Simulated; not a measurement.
# EuSiF: from a guess to a relaxed structure, part 2 of 3

The task: take a trial cell of EuSiF to zero force and stress, then test the end with a random kick.

DFT PBE, scalar-relativistic, plane waves, PAW. Earlier steps stand in the parts before.

## Step 3: Full relaxation

The input, input.yaml:

```yaml
crystal:
  lattice:
    - [4.2337295, 0.0, 0.0]
    - [-2.11686475, 3.6665173, 0.0]
    - [0.0, 0.0, 3.68526377]
  atoms:
    - { symbol: Eu, position: [0.33333333, 0.66666667, 0.0], spin: 7.32 }
    - { symbol: Si, position: [0.0, 0.0, 0.5] }
    - { symbol: F, position: [0.66666667, 0.33333333, 0.5] }
basis:
  ecutwfc: 420
kpoints:
  mp_grid: { grid: [12, 12, 12] }
hamiltonian:
  xc: pbe
scf:
  occupations: { method: gaussian, width: 0.1 }
output:
  forces: true
  stress: true
  eigenvalues: true
  populations: true
  write_density: true
  write_potential: true
  elf: true
  volumetric_format: npy
magnetization:
  spin_polarized: true
relax:
  adjacent_minimum: "off"
  f_tol: 0.01
  max_steps: 80
  cell: { stress_tol: 0.05 }
```

Command:

```bash
$ dft run input.yaml --threads 1 --pin off --max-ram 2560MiB --backend cpu --events-out ev --progress --plain --runs-dir out
```

Log:

```text
Warning: where an SCF of this run starts from atoms to list the orders of its open shells, Eu (site 0, from 0) starts with 6.32 μB on its 4f shell and 0.68 μB on its 5d shell, in the place of the 7.32 μB that the deck gives it: its open shells can hold no more by Hund's first rule. To start from spheres of the given moment, type scf.initial_density.shell_occupations: []
Warning: RAYON_NUM_THREADS=1 ignored (pool sized by the plan → 1); use --threads N
Eu: projections on atomic orbitals take those of the free atom [Kr 4d10] 4f7 5s2 5p6 5d0 6s2, of charge +0.00 (hamiltonian.pseudopotentials.projection_atoms); the dataset's partial waves leave at most 1.0e-3 of an orbital's norm unspanned inside its sphere
Engine: dft, x86_64-unknown-linux-gnu
Pseudopotentials: kind: paw
Pseudopotential: Eu, paw, valence charge 17, recommended cutoff 420 eV (normal), Eu.paw
Pseudopotential: Si, paw, valence charge 4, recommended cutoff 420 eV (normal), Si.paw
Pseudopotential: F, paw, valence charge 7, recommended cutoff 420 eV (normal), F.paw
Functional definition: PBE
  parameter kappa = 0.804
  parameter beta = 0.06672455060314922
  exchange = pbe_x(kappa = kappa, mu = beta*pi^2/3)
  correlation = pbe_c(beta = beta)
Crystal: 3 atoms, lattice volume = 57.207 Å³
Basis set: ecut = 420 eV, 1123 PW (Γ), exchange–correlation on 60×60×50 points (8 copies of the dense FFT grid, shifted against one another)
Bands: 22, of which v1, the nominal top of the filled ones, is band 14 counted from 1 (13 counted from 0)
Symmetry: 12 space group operations
Space group: P-6m2 (ITA 187), of the structure as read, at distance tolerance 3.9e-5 Å
Magnetic group: BNS 187.209 (UNI 1439), of the structure as read, at distance tolerance 3.9e-5 Å
k-points: 133 of 1728 (time reversal used)
Non-local potential: Eu, projectors of the file, l = 0: 3, l = 1: 2, l = 2: 2, l = 3: 3
Non-local potential: Si, projectors of the file, l = 0: 2, l = 1: 2, l = 2: 2
Non-local potential: F, projectors of the file, l = 0: 2, l = 1: 2, l = 2: 1
PAW form: soft (Blöchl's): semilocal exchange-correlation on the pseudo side does not see the compensation charge
PAW one-centre angular grid: Eu, 590 points (default); XC on 64 Gauss nodes
PAW one-centre angular grid: Si, 110 points (default); XC on 64 Gauss nodes
PAW one-centre angular grid: F, 110 points (default); XC on 64 Gauss nodes
Initial density: superposition of atomic densities (chi_scale 0.1, normalization cell, long waves kept (reshape's long-wave potential 0.10 eV rms))
Starting moments: Σ|m| = 7.32 μB on 1 of 3 sites
Initial wavefunctions: pseudopotential atomic-orbital guess
Functional: x = pbe(κ = 0.804, μ = 0.2195149727645171), c = pbe(β = 0.06672455060314922)
SCF iter   1: F=—  HF=-10212.795788 eV  |F-HF|=—  |Δ(HF+E_count)|=         —  Δρ=1.10e-1 (↑1.10e-1 ↓9.31e-2)  dr2=2.36e1  dr2_m=4.98e-1  M=6.709 μB ∫|m|=6.948 μB  β_m=0.30  ethr=3.10e-3  ⟨swp⟩=5.8  Hψ=29460  notcnv=0
Mixer restart at iter 1: flushing history
preconditioner: auto → Kerker (q_TF=auto, 2.422 Å⁻¹)  [metal: Δε(μ)=0.003 eV  Ē_g=11.284 eV  σ=0.100 eV  W_gap=0.02  n_scr=20 (ndim 8)  ℏωp=25.0 eV  f_vac=0.000  D(μ)=3.82/eV (n_scr^D=46)]
spin=Collinear: Kerker preconditioning applied to the charge; magnetization (m = ρ↑ − ρ↓) channel mixes plain (no charge-response kernel on spin).
SCF iter   2: F=—  HF=-10210.356698 eV  |F-HF|=—  |Δ(HF+E_count)|=    2.44e0  Δρ=3.04e-2 (↑3.04e-2 ↓1.91e-2)  dr2=1.05e0  dr2_m=1.48e-1  M=6.789 μB ∫|m|=6.821 μB  β_m=0.31  ethr=3.10e-3  ⟨swp⟩=3.5  Hψ=15474  notcnv=0  defer=261
SCF iter   3: F=—  HF=-10210.430598 eV  |F-HF|=—  |Δ(HF+E_count)|=   7.39e-2  Δρ=2.16e-2 (↑2.16e-2 ↓1.34e-2)  dr2=7.07e-1  dr2_m=7.15e-2  M=6.797 μB ∫|m|=6.828 μB  β_m=0.65  ethr=3.10e-3  ⟨swp⟩=2.1  Hψ=9591  notcnv=0  defer=243
SCF iter   4: F=—  HF=-10210.497048 eV  |F-HF|=—  |Δ(HF+E_count)|=   6.64e-2  Δρ=1.00e-2 (↑1.00e-2 ↓4.47e-3)  dr2=1.64e-1  dr2_m=9.22e-3  M=6.890 μB ∫|m|=6.919 μB  β_m=0.61  ethr=2.53e-3  ⟨swp⟩=2.7  Hψ=11959  notcnv=0  defer=245
SCF iter   5: F=—  HF=-10210.498255 eV  |F-HF|=—  |Δ(HF+E_count)|=   1.21e-3  Δρ=4.40e-3 (↑4.40e-3 ↓3.93e-3)  dr2=3.77e-2  dr2_m=1.92e-3  M=6.899 μB ∫|m|=6.927 μB  β_m=0.80  ethr=5.84e-4  ⟨swp⟩=3.0  Hψ=12855  notcnv=0  defer=208
SCF iter   6: F=—  HF=-10210.498255 eV  |F-HF|=—  |Δ(HF+E_count)|=   3.43e-7  Δρ=1.39e-3 (↑1.39e-3 ↓9.06e-4)  dr2=1.80e-3  dr2_m=1.82e-4  M=6.937 μB ∫|m|=6.961 μB  β_m=0.90  ethr=1.35e-4  ⟨swp⟩=2.6  Hψ=11169  notcnv=0  defer=208
SCF iter   7: F=—  HF=-10210.499678 eV  |F-HF|=—  |Δ(HF+E_count)|=   1.42e-3  Δρ=9.02e-4 (↑9.02e-4 ↓3.25e-4)  dr2=6.64e-4  dr2_m=7.97e-5  M=6.943 μB ∫|m|=6.966 μB  β_m=0.95  ethr=6.42e-6  ⟨swp⟩=2.7  Hψ=10847  notcnv=0  defer=206
SCF iter   8: F=—  HF=-10210.500404 eV  |F-HF|=—  |Δ(HF+E_count)|=   7.26e-4  Δρ=3.30e-4 (↑3.30e-4 ↓8.97e-5)  dr2=1.34e-4  dr2_m=1.14e-5  M=6.947 μB ∫|m|=6.969 μB  β_m=0.97  ethr=2.37e-6  ⟨swp⟩=2.0  Hψ=10871  notcnv=0  defer=208
SCF iter   9: F=—  HF=-10210.500445 eV  |F-HF|=—  |Δ(HF+E_count)|=   4.07e-5  Δρ=7.00e-5 (↑7.00e-5 ↓4.43e-5)  dr2=3.99e-6  dr2_m=8.47e-7  M=6.953 μB ∫|m|=6.974 μB  β_m=0.99  ethr=4.77e-7  ⟨swp⟩=2.0  Hψ=9636  notcnv=0  defer=208
SCF iter  10: F=—  HF=-10210.491485 eV  |F-HF|=—  |Δ(HF+E_count)|=   8.96e-3  Δρ=4.37e-5 (↑4.36e-5 ↓4.37e-5)  dr2=1.67e-6  dr2_m=4.50e-7  M=6.955 μB ∫|m|=6.976 μB  β_m=0.99  ethr=1.42e-8  ⟨swp⟩=2.0  Hψ=9648  notcnv=0  defer=208
SCF iter  11: F=—  HF=-10210.491487 eV  |F-HF|=—  |Δ(HF+E_count)|=   2.36e-6  Δρ=2.82e-5 (↑2.82e-5 ↓2.18e-5)  dr2=3.94e-7  dr2_m=2.34e-7  M=6.957 μB ∫|m|=6.978 μB  β_m=1.00  ethr=5.95e-9  ⟨swp⟩=2.0  Hψ=9345  notcnv=0  defer=208
SCF iter  12: F=—  HF=-10210.491488 eV  |F-HF|=—  |Δ(HF+E_count)|=   1.37e-6  Δρ=1.56e-5 (↑1.23e-5 ↓1.56e-5)  dr2=1.48e-7  dr2_m=5.72e-8  M=6.959 μB ∫|m|=6.980 μB  β_m=1.00  ethr=1.41e-9  ⟨swp⟩=2.0  Hψ=9685  notcnv=0  defer=208
SCF iter  13: F=—  HF=-10210.491489 eV  |F-HF|=—  |Δ(HF+E_count)|=   2.78e-7  Δρ=7.52e-6 (↑7.52e-6 ↓4.37e-6)  dr2=2.39e-8  dr2_m=1.28e-8  M=6.960 μB ∫|m|=6.981 μB  β_m=1.00  ethr=5.30e-10  ⟨swp⟩=2.0  Hψ=9419  notcnv=0  defer=208
SCF iter  14: F=-10210.491489 eV  HF=-10210.491489 eV  |F-HF|=7.29e-8  |Δ(HF+E_count)|=   1.10e-7  Δρ=1.11e-5 (↑1.11e-5 ↓3.11e-6)  dr2=7.61e-8  dr2_m=1.83e-8  M=6.961 μB ∫|m|=6.982 μB  ethr=8.53e-11  ⟨swp⟩=11.3  Hψ=39997  notcnv=0
SCF 1 converged in 14 iterations: F = -10210.491489 eV  dr2 = 7.61e-8
relax step   1: F+E_penalty+E_count = -10210.49148862 eV  Δ(F+E_penalty+E_count) = +0.000e0 eV  max|allowed force component| = 1.557e-16 eV/Å  Δτ_max = 0.0000 Å  P = +4.238 GPa  Ω = 57.207 Å³  (14 SCF iters, dr2 threshold 1.00e-7 eV, accepted)
[... from here on, the SCF cycles and remarks between the steps are left out ...]
relax step   2: F+E_penalty+E_count = -10210.53485740 eV  Δ(F+E_penalty+E_count) = -4.337e-2 eV  max|allowed force component| = 7.122e-17 eV/Å  Δτ_max = 0.0000 Å  P = -1.022 GPa  Ω = 62.769 Å³  energy of the carried Pulay correction = -8.932e-3 eV  (12 SCF iters, dr2 threshold 3.00e-7 eV, accepted)
relax step   3: F+E_penalty+E_count = -10210.54445323 eV  Δ(F+E_penalty+E_count) = -9.596e-3 eV  max|allowed force component| = 9.445e-17 eV/Å  Δτ_max = 0.0000 Å  P = -0.089 GPa  Ω = 61.471 Å³  energy of the carried Pulay correction = -6.925e-3 eV  (11 SCF iters, dr2 threshold 3.00e-7 eV, accepted)
relax step   4: F+E_penalty+E_count = -10210.55462604 eV  Δ(F+E_penalty+E_count) = -1.017e-2 eV  max|allowed force component| = 8.018e-17 eV/Å  Δτ_max = 0.0000 Å  P = +0.405 GPa  Ω = 60.486 Å³  energy of the carried Pulay correction = -5.372e-3 eV  (11 SCF iters, dr2 threshold 3.00e-7 eV, accepted)
relax step   5: F+E_penalty+E_count = -10210.56950359 eV  Δ(F+E_penalty+E_count) = -1.488e-2 eV  max|allowed force component| = 1.141e-16 eV/Å  Δτ_max = 0.0000 Å  P = +0.530 GPa  Ω = 59.636 Å³  energy of the carried Pulay correction = -4.012e-3 eV  (11 SCF iters, dr2 threshold 3.00e-7 eV, accepted)
relax step   6: F+E_penalty+E_count = -10210.56355140 eV  Δ(F+E_penalty+E_count) = +5.952e-3 eV  max|allowed force component| = 1.172e-16 eV/Å  Δτ_max = 0.0000 Å  P = -0.020 GPa  Ω = 58.688 Å³  energy of the carried Pulay correction = -2.473e-3 eV  (12 SCF iters, dr2 threshold 3.00e-7 eV, rejected (line search))
relax step   7: F+E_penalty+E_count = -10210.57274641 eV  Δ(F+E_penalty+E_count) = -3.243e-3 eV  max|allowed force component| = 1.511e-16 eV/Å  Δτ_max = 0.0000 Å  P = -0.044 GPa  Ω = 59.665 Å³  energy of the carried Pulay correction = -4.060e-3 eV  (15 SCF iters, accepted)
relax step   8: F+E_penalty+E_count = -10210.57286574 eV  Δ(F+E_penalty+E_count) = -1.193e-4 eV  max|allowed force component| = 9.560e-17 eV/Å  Δτ_max = 0.0000 Å  P = +0.014 GPa  Ω = 59.760 Å³  energy of the carried Pulay correction = -4.214e-3 eV  (11 SCF iters, dr2 threshold 6.92e-8 eV, accepted)
relax step   9: F+E_penalty+E_count = -10210.58518665 eV  Δ(F+E_penalty+E_count) = -1.232e-2 eV  max|allowed force component| = 1.141e-16 eV/Å  Δτ_max = 0.0000 Å  P = +0.323 GPa  Ω = 59.760 Å³  stress off target by 4.90e-1 GPa  SCF on the basis re-selected at this cell (its energy is not comparable with the rows above)  (12 SCF iters)
relax step  10: F+E_penalty+E_count = -10210.58567031 eV  Δ(F+E_penalty+E_count) = -4.837e-4 eV  max|allowed force component| = 1.049e-16 eV/Å  Δτ_max = 0.0000 Å  P = +0.071 GPa  Ω = 59.914 Å³  energy of the carried Pulay correction = -2.517e-4 eV  (8 SCF iters, dr2 threshold 3.00e-7 eV, accepted)
relax step  11: F+E_penalty+E_count = -10210.58554848 eV  Δ(F+E_penalty+E_count) = +1.218e-4 eV  max|allowed force component| = 1.419e-16 eV/Å  Δτ_max = 0.0000 Å  P = +0.005 GPa  Ω = 60.000 Å³  energy of the carried Pulay correction = -3.939e-4 eV  (8 SCF iters, dr2 threshold 1.71e-8 eV, accepted)
relax step  12: F+E_penalty+E_count = -10210.58596834 eV  Δ(F+E_penalty+E_count) = -4.199e-4 eV  max|allowed force component| = 1.388e-16 eV/Å  Δτ_max = 0.0000 Å  P = +0.008 GPa  Ω = 60.000 Å³  stress off target by 1.61e-2 GPa  SCF on the basis re-selected at this cell (its energy is not comparable with the rows above)  (11 SCF iters)
basis re-selected at this cell: Δ(F+E_penalty+E_count) = -4.199e-4 eV, ΔP = +0.003 GPa vs the last step (what re-selecting the basis moved, of the pressure what is left beyond the Pulay correction that the steps carried, after the strain that the cell walked since its last selection, with what the two solves' SCF thresholds leave and, on support functions, any second-order correction that the steps lacked; it is no measure of the basis error at this ecutwfc). This SCF's stress stands 1.61e-2 GPa from its target on what of the cell is left free (relax.cell.stress_tol is 5.00e-2 GPa) and its largest allowed force component is 1.39e-16 eV/Å (relax.f_tol is 1.00e-2 eV/Å): within both
SCF converged after 11 iterations
Magnetization: 6.9109 μB (17.4554 up, 10.5446 down)
Absolute magnetization: 6.9200 μB (∫|ρ↑−ρ↓|, with the PAW one-centre terms)
Spin contamination: 0.0765 ħ² per cell (⟨S²⟩ above its minimum at these occupations)
Per-site moments (μB) at R_I (Å): [(6.68843925638119, 1.2826337609668546), (0.013182790629307417, 1.066464396590315), (0.009404588748894646, 1.066464396590315)]
Free energy (F): -10210.585968 eV
Harris-Foulkes:  -10210.585968 eV  (|F-HF|=1.64e-11)
Internal energy: -10210.567287 eV  (E = F + TS)
E sigma→0 (E₀):  -10210.576628 eV
Entropy (-TS):   -0.018681 eV (-6.227 meV/atom)
Fermi energy:    9.512520 eV
--- Per-component energies (eV) ---
  E_band       = -27.623267
  E_kinetic    = 598.248605
  E_local      = -2626.398824  (includes V_loc(G=0)·N_el)
  E_nonlocal   = 564.816397
  E_hartree    = 1035.897194
  E_xc         = -313.591837
  E_vxc        = -353.482859  (∫ρ·V_xc dr)
  E_paw        = -7095.224673  (= ΣΔE_a)
  E_vpaw       = -282.602817  (= ΣTr[D̂ρ^β])
  E_aug_tail   = 0.002022  (compensation charges beyond the density's cutoff)
  E_ewald      = -2374.316170
  E_smearing   = -0.018681  (= −TS)
  E_closure    = 0.000000  (closes the sum)
  Σ components = -10210.585968   (vs F -10210.585968, Δ=0.00e0)
--- Forces (eV/Å), atoms counted from 1 ---
  atom   1  Eu    -0.00000000     0.00000000    -0.00000000
  atom   2  Si     0.00000000    -0.00000000     0.00000000
  atom   3  F      0.00000000    -0.00000000     0.00000000
  max |Σ_I F_I| component: 4.02e-16 eV/Å
--- Stress (GPa, compression-positive) ---
        0.016122      -0.000000      -0.000000
        0.000000       0.016122      -0.000000
       -0.000000      -0.000000      -0.009341
  P = ⅓ Tr σ = 0.0076 GPa (0.076 kbar)
--- Band table (eV; the first three rows and the last of 266) ---
  k-point 0 ↑: bands = ["-31.9286", "-13.9979", "-10.6196", "-10.6196", "-10.3628", "1.5831", "3.8563", "3.8563", "4.8012", "8.6543", "8.6543", "8.9766", "8.9796", "8.9850", "8.9850", "9.0599", "9.3918", "9.4454", "9.4454", "12.6799", "14.0573", "14.0838"]
  k-point 1 ↑: bands = ["-31.9252", "-13.9973", "-10.6136", "-10.6136", "-10.4112", "1.6668", "3.8694", "3.8694", "4.7501", "8.6448", "8.6448", "8.9365", "8.9817", "8.9817", "8.9823", "9.0602", "9.4524", "9.4524", "9.5142", "12.2078", "13.4899", "13.4899"]
  k-point 2 ↑: bands = ["-31.9160", "-13.9960", "-10.5970", "-10.5970", "-10.5404", "1.9076", "3.9053", "3.9053", "4.6114", "8.6161", "8.6161", "8.8712", "8.9596", "8.9774", "8.9774", "9.0611", "9.4685", "9.4685", "9.5508", "11.8494", "12.7344", "12.7344"]
  k-point 132 ↓: bands = ["-28.8427", "-13.9282", "-8.9086", "-8.3551", "-8.3395", "2.0030", "3.9595", "4.2050", "6.0315", "7.2978", "8.3961", "11.3993", "12.5667", "13.4389", "13.4431", "13.5570", "13.6154", "13.7101", "13.7403", "14.0095", "14.2964", "14.6471"]
--- Relaxed structure (10 steps of the walk, 9 accepted, 2 SCFs on fresh bases) ---
  F+E_penalty+E_count = -10210.58596834 eV   max|allowed force component| = 1.388e-16 eV/Å   (the final SCF, on the basis selected at the relaxed cell)
  cell:  # Å, volume = 59.9999 Å³
    - [4.477989137836874, 2.7118267375387114e-17, 2.8215463446697756e-34]
    - [-2.238994568918437, 3.8780523512375087, -1.8900776611531318e-35]
    - [2.456024297025876e-34, 1.2280121485129382e-34, 3.455044916415855]
  atoms:
    - { symbol: Eu, position: [0.33333333333333337, 0.6666666666666667, 0.0] }
    - { symbol: Si, position: [-3.089462268853087e-33, -3.469733320006117e-33, 0.49999999999999994] }
    - { symbol: F, position: [0.6666666666666667, 0.33333333333333337, 0.49999999999999994] }
--- Löwdin populations: 3 sites ---
  site symbol       q [e]    m [muB]
     0     Eu     16.7514     6.8787
     1     Si      3.7280     0.0108
     2      F      7.4378     0.0097
  spilling = 0.002959 (of n_electrons = 28.000000)
```

Wall time 5 min (1 thread of Intel Xeon 6975P-C (Granite Rapids), shared host); peak memory 0.7 GiB.

Relaxation path:

| step | E - E(step 1) (eV/cell) | largest force component (eV/Å) | pressure (GPa) | volume (Å³) |
| --- | --- | --- | --- | --- |
| 1 | 0.0000 | 0.0000 | 4.24 | 57.21 |
| 2 | -0.0434 | 0.0000 | -1.02 | 62.77 |
| 3 | -0.0530 | 0.0000 | -0.09 | 61.47 |
| 4 | -0.0631 | 0.0000 | 0.40 | 60.49 |
| 5 | -0.0780 | 0.0000 | 0.53 | 59.64 |
| 6 | -0.0721 | 0.0000 | -0.02 | 58.69 |
| 7 | -0.0813 | 0.0000 | -0.04 | 59.66 |
| 8 | -0.0814 | 0.0000 | 0.01 | 59.76 |
| 9 | -0.0937 | 0.0000 | 0.32 | 59.76 |
| 10 | -0.0942 | 0.0000 | 0.07 | 59.91 |
| 11 | -0.0941 | 0.0000 | 0.01 | 60.00 |
| 12 | -0.0945 | 0.0000 | 0.01 | 60.00 |

Step 1 is the start. Steps 9, 12 each repeat the geometry before them on a plane-wave basis chosen anew, so the energy can jump there without any move. Step 6 was tried and not accepted.

|  | before | after | change |
| --- | --- | --- | --- |
| a (Å) | 4.234 | 4.478 | +5.8 % |
| b (Å) | 4.234 | 4.478 | +5.8 % |
| c (Å) | 3.685 | 3.455 | -6.2 % |
| volume (Å³/atom) | 19.07 | 20.00 | +4.9 % |
| shortest distance (Å) | 2.444 | 2.585 | +5.8 % |
| space group (0.01 Å) | P-6m2 | P-6m2 | same |

The run keeps the 12 symmetry operations of the start, so it could not have lowered the symmetry.

Per atom:

```csv
atom,moment in the atom's sphere (μB),Löwdin electrons
Eu1,6.69,16.75
Si2,0.01,3.73
F3,0.01,7.44
```

Density in a lattice plane of the grid's cell (edges 4.48 and 4.48 Å, at 0.500 of the third edge), which holds Si and F.

Values in e/Å³, 12 rows by 12 columns:
```
 0.19  0.38  0.34  0.19  0.11  0.08  0.08  0.11  0.19  0.34  0.38  0.19
 0.37  0.34  0.22  0.14  0.10  0.08  0.10  0.14  0.22  0.33  0.37  0.33
 0.25  0.19  0.14  0.11  0.09  0.09  0.11  0.14  0.19  0.25  0.28  0.28
 0.14  0.11  0.10  0.09  0.09  0.09  0.10  0.11  0.14  0.18  0.20  0.18
 0.10  0.08  0.08  0.09  0.09  0.08  0.08  0.11  0.20  0.32  0.31  0.18
 0.10  0.08  0.10  0.11  0.10  0.08  0.11  0.31  1.02  1.65  0.90  0.27
 0.10  0.11  0.14  0.14  0.11  0.11  0.31  1.87  6.50  6.28  1.53  0.27
 0.14  0.19  0.22  0.19  0.14  0.20  1.02  6.50 12.86  6.61  0.94  0.18
 0.25  0.34  0.33  0.25  0.18  0.32  1.65  6.28  6.61  1.77  0.32  0.18
 0.37  0.38  0.37  0.28  0.20  0.31  0.90  1.53  0.94  0.32  0.20  0.28
 0.19  0.19  0.33  0.28  0.18  0.18  0.27  0.27  0.18  0.18  0.28  0.33
 0.04  0.19  0.37  0.25  0.14  0.10  0.10  0.10  0.14  0.25  0.37  0.19
```
Columns run along the first of these edges and rows up along the second, over one cell in 12 and 12 even steps from the bottom left corner. Atoms in the plane (fractional): Si at (1.00, 1.00), F at (0.67, 0.33).

ELF in the same plane.

Values, 12 rows by 12 columns:
```
0.47 0.72 0.85 0.68 0.30 0.12 0.12 0.30 0.68 0.85 0.72 0.46
0.72 0.85 0.79 0.50 0.19 0.11 0.19 0.50 0.79 0.85 0.73 0.57
0.69 0.68 0.50 0.23 0.11 0.10 0.22 0.49 0.68 0.69 0.63 0.62
0.28 0.30 0.19 0.11 0.08 0.10 0.19 0.29 0.28 0.23 0.22 0.23
0.11 0.12 0.11 0.10 0.10 0.11 0.11 0.12 0.19 0.30 0.29 0.17
0.10 0.12 0.19 0.22 0.19 0.11 0.12 0.38 0.67 0.75 0.69 0.36
0.11 0.30 0.50 0.49 0.29 0.12 0.38 0.76 0.74 0.75 0.77 0.37
0.28 0.68 0.79 0.68 0.28 0.19 0.67 0.74 0.51 0.74 0.68 0.18
0.69 0.85 0.85 0.69 0.23 0.30 0.75 0.75 0.74 0.74 0.31 0.23
0.72 0.72 0.73 0.63 0.22 0.29 0.69 0.77 0.68 0.31 0.22 0.62
0.47 0.46 0.57 0.62 0.23 0.17 0.36 0.37 0.18 0.23 0.62 0.57
0.73 0.47 0.72 0.69 0.28 0.11 0.10 0.11 0.28 0.69 0.72 0.47
```
Columns run along the first of these edges and rows up along the second, over one cell in 12 and 12 even steps from the bottom left corner. Atoms in the plane (fractional): Si at (1.00, 1.00), F at (0.67, 0.33).

Both are smooth fields of the valence electrons: close to the nuclei they are not physical.

Spin density (up less down) in a lattice plane of the grid's cell (edges 4.48 and 4.48 Å, at 0.500 of the third edge), which holds Si and F.

Ten even steps from '0' (0.00 e/Å³) to '9' (0.03 e/Å³):
```
011122222222222222221100
012233333333333333321100
012334444444444433321000
123344555555554433210000
123345566666554332100000
123445677766543321100001
123455677765432210000001
123456676654321100000001
123455666543211000000001
123445554432110011111001
123445543321111234421101
123444432211012589741001
123344322100126999831001
123333211000137998410001
122322110000136874100001
122211000000123321000000
011100000000011100000000
010000000000000000000000
000000001111111111000000
000011111111111111111000
```
Columns run along the first of these edges and rows up along the second, over one cell in 24 and 20 even steps from the bottom left corner. Atoms in the plane (fractional): Si at (1.00, 1.00), F at (0.67, 0.33).

Maxima of ELF outside the ion cores: 0.87 beside Si, off the lines to its neighbours, 1.0 Å from Si; 0.82 in the shell around F, 0.6 Å from F.

## Step 4: Kick test: the unmoved cell on a coarse mesh

The input, input.yaml:

```yaml
crystal:
  lattice:
    - [0.0, 0.0, -3.4550449164]
    - [2.2389945689, -3.8780523512, 0.0]
    - [-6.7169837068, -3.8780523512, 0.0]
  atoms:
    - { symbol: Eu, position: [0.0, 0.5, 0.8333333333], spin: 7.36 }
    - { symbol: Eu, position: [1.0, 1.0, 0.3333333333], spin: 7.36 }
    - { symbol: Si, position: [0.5, 0.5, 0.5] }
    - { symbol: Si, position: [0.5, 1.0, 0.0] }
    - { symbol: F, position: [0.5, 1.0, 0.6666666667] }
    - { symbol: F, position: [0.5, 0.5, 0.1666666667] }
basis:
  ecutwfc: 420
kpoints:
  mp_grid: { grid: [6, 6, 4] }
hamiltonian:
  xc: pbe
scf:
  occupations: { method: gaussian, width: 0.2 }
  lower_state_search: "off"
output:
  forces: true
  stress: true
  eigenvalues: true
  populations: true
magnetization:
  spin_polarized: true
```

Command:

```bash
$ dft run input.yaml --threads 1 --pin off --max-ram 2560MiB --backend cpu --events-out ev --progress --plain --runs-dir out
```

Log, cut to the lines that bear on the results:

```text
Warning: RAYON_NUM_THREADS=1 ignored (pool sized by the plan → 1); use --threads N
Eu: projections on atomic orbitals take those of the free atom [Kr 4d10] 4f7 5s2 5p6 5d0 6s2, of charge +0.00 (hamiltonian.pseudopotentials.projection_atoms); the dataset's partial waves leave at most 1.0e-3 of an orbital's norm unspanned inside its sphere
[...]
[... 2 set-up lines as earlier in the session ...]
[...]
        0.003556       0.953863      -0.000000
        0.000000      -0.000000      -1.570849
  P = ⅓ Tr σ = 0.1137 GPa (1.137 kbar)
--- Band table (eV; the first three rows and the last of 96) ---
[...]
--- Löwdin populations: 6 sites ---
  site symbol       q [e]    m [muB]
     0     Eu     16.7513     6.9397
     1     Eu     16.7513     6.9397
     2     Si      3.7252     0.1188
     3     Si      3.7252     0.1188
     4      F      7.4396     0.0217
     5      F      7.4396     0.0217
  spilling = 0.002996 (of n_electrons = 56.000000)
```

Wall time 38 s (1 thread of Intel Xeon 6975P-C (Granite Rapids), shared host); peak memory 0.63 GiB.

Per atom:

```csv
atom,moment in the atom's sphere (μB),Löwdin electrons
Eu1,6.72,16.75
Eu2,6.72,16.75
Si3,0.07,3.73
Si4,0.07,3.73
F5,0.02,7.44
F6,0.02,7.44
```

The Löwdin counts miss 0.17 of the 56 electrons, which the atomic orbitals do not span, so they are no charges.

The cell holds 6 atoms, 2 times the relaxed one.

[end of part 2 of 3]
